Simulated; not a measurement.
**Na3Sb4Au: what a guessed cell relaxes into**

Aim: relax a trial structure of Na3Sb4Au and see where it ends.

Program: an electronic-structure code. Level of theory: DFT PBE, scalar-relativistic, plane waves, PAW. These are calculated values, not measurements.

### 1 The starting structure

The structure is cubic, space group Pm-3m (No. 221). Conventional cell: a = 5.468 Å, b = 5.468 Å, c = 5.468 Å, α = 90.00°, β = 90.00°, γ = 90.00°. Na (site symmetry 4/mmm) is surrounded by 6 Sb at 2.73 Å. Sb (site symmetry 4/mmm) is surrounded by 4 Na at 2.73 Å and 2 Au at 2.73 Å. Around Sb (site symmetry m-3m) lie 6 Na at 2.73 Å. Au (site symmetry m-3m) has 6 Sb at 2.73 Å as nearest neighbours.

Coordinates:

```cif
data_structure
_symmetry_space_group_name_H-M 'P 1'
_symmetry_Int_Tables_number 1
_cell_length_a 5.4679
_cell_length_b 5.4679
_cell_length_c 5.4679
_cell_angle_alpha 90.000
_cell_angle_beta 90.000
_cell_angle_gamma 90.000
_cell_volume 163.47
loop_
_atom_site_label
_atom_site_type_symbol
_atom_site_fract_x
_atom_site_fract_y
_atom_site_fract_z
_atom_site_occupancy
Na1 Na 0.00000 0.50000 0.50000 1
Na2 Na 0.50000 0.00000 0.50000 1
Na3 Na 0.50000 0.50000 0.00000 1
Sb1 Sb 0.50000 0.00000 0.00000 1
Sb2 Sb 0.50000 0.50000 0.50000 1
Sb3 Sb 0.00000 0.00000 0.50000 1
Sb4 Sb 0.00000 0.50000 0.00000 1
Au1 Au 0.00000 0.00000 0.00000 1
```

Recipe of the guess: species swapped into a database cell of LiMg3O4 (Pm-3m, No. 221), with Au on the Li sites, Na on the Mg sites and Sb on the O sites. Its size is a rough estimate.

### 2 The guess as it stands, on a coarse mesh

File input.yaml:

```yaml
crystal:
  lattice:
    - [5.46785583, 0.0, 0.0]
    - [0.0, 5.46785583, 0.0]
    - [0.0, 0.0, 5.46785583]
  atoms:
    - { symbol: Na, position: [0.0, 0.5, 0.5] }
    - { symbol: Na, position: [0.5, 0.0, 0.5] }
    - { symbol: Na, position: [0.5, 0.5, 0.0] }
    - { symbol: Sb, position: [0.5, 0.0, 0.0] }
    - { symbol: Sb, position: [0.5, 0.5, 0.5] }
    - { symbol: Sb, position: [0.0, 0.0, 0.5] }
    - { symbol: Sb, position: [0.0, 0.5, 0.0] }
    - { symbol: Au, position: [0.0, 0.0, 0.0] }
basis:
  ecutwfc: 420
kpoints:
  mp_grid: { grid: [4, 4, 4] }
hamiltonian:
  xc: pbe
scf:
  occupations: { method: gaussian, width: 0.1 }
  lower_state_search: "off"
output:
  forces: true
  stress: true
  eigenvalues: true
```

Launch:

```sh
> dft run input.yaml --threads 1 --pin off --max-ram 2048MiB --backend cpu --events-out ev --progress --plain --runs-dir out
```

The program printed, shortened:

```text
Warning: RAYON_NUM_THREADS=1 ignored (pool sized by the plan → 1); use --threads N
[...]
Pseudopotentials: kind: paw
Pseudopotential: Na, paw, valence charge 9, recommended cutoff 420 eV (normal), Na.paw
Pseudopotential: Sb, paw, valence charge 15, recommended cutoff 420 eV (normal), Sb.paw
Pseudopotential: Au, paw, valence charge 19, recommended cutoff 420 eV (normal), Au.paw
Functional definition: PBE
[...]
Crystal: 8 atoms, lattice volume = 163.475 Å³
Basis set: ecut = 420 eV, 3191 PW (Γ), exchange–correlation on 80×80×80 points (8 copies of the dense FFT grid, shifted against one another)
Bands: 64, of which v1, the nominal top of the filled ones, is band 53 counted from 1 (52 counted from 0)
[...]
Entropy (-TS):   -0.042915 eV (-5.364 meV/atom)
Fermi energy:    11.492974 eV
[...]
--- Forces (eV/Å), atoms counted from 1 ---
  atom   1  Na     0.00000000    -0.00000000     0.00000000
  atom   2  Na     0.00000000    -0.00000000     0.00000000
  atom   3  Na     0.00000000    -0.00000000     0.00000000
  atom   4  Sb     0.00000000    -0.00000000     0.00000000
  atom   5  Sb     0.00000000    -0.00000000    -0.00000000
  atom   6  Sb     0.00000000     0.00000000    -0.00000000
  atom   7  Sb     0.00000000    -0.00000000    -0.00000000
  atom   8  Au    -0.00000000     0.00000000     0.00000000
[...]
--- Stress (GPa, compression-positive) ---
       21.632593       0.000000       0.000000
        0.000000      21.632593      -0.000000
        0.000000       0.000000      21.632593
  P = ⅓ Tr σ = 21.6326 GPa (216.326 kbar)
--- Band table (eV; the first three rows and the last of 10) ---
[...]
```

Wall time 6.8 s (1 thread of Arm Neoverse V1, shared host); peak memory 0.44 GiB.

Read-out: pressure 21.6 GPa, largest force 0.00 eV/Å, gap on this mesh none (metal). A guess like this is first relaxed loosely on the coarse mesh.

[end of part 1 of 3]
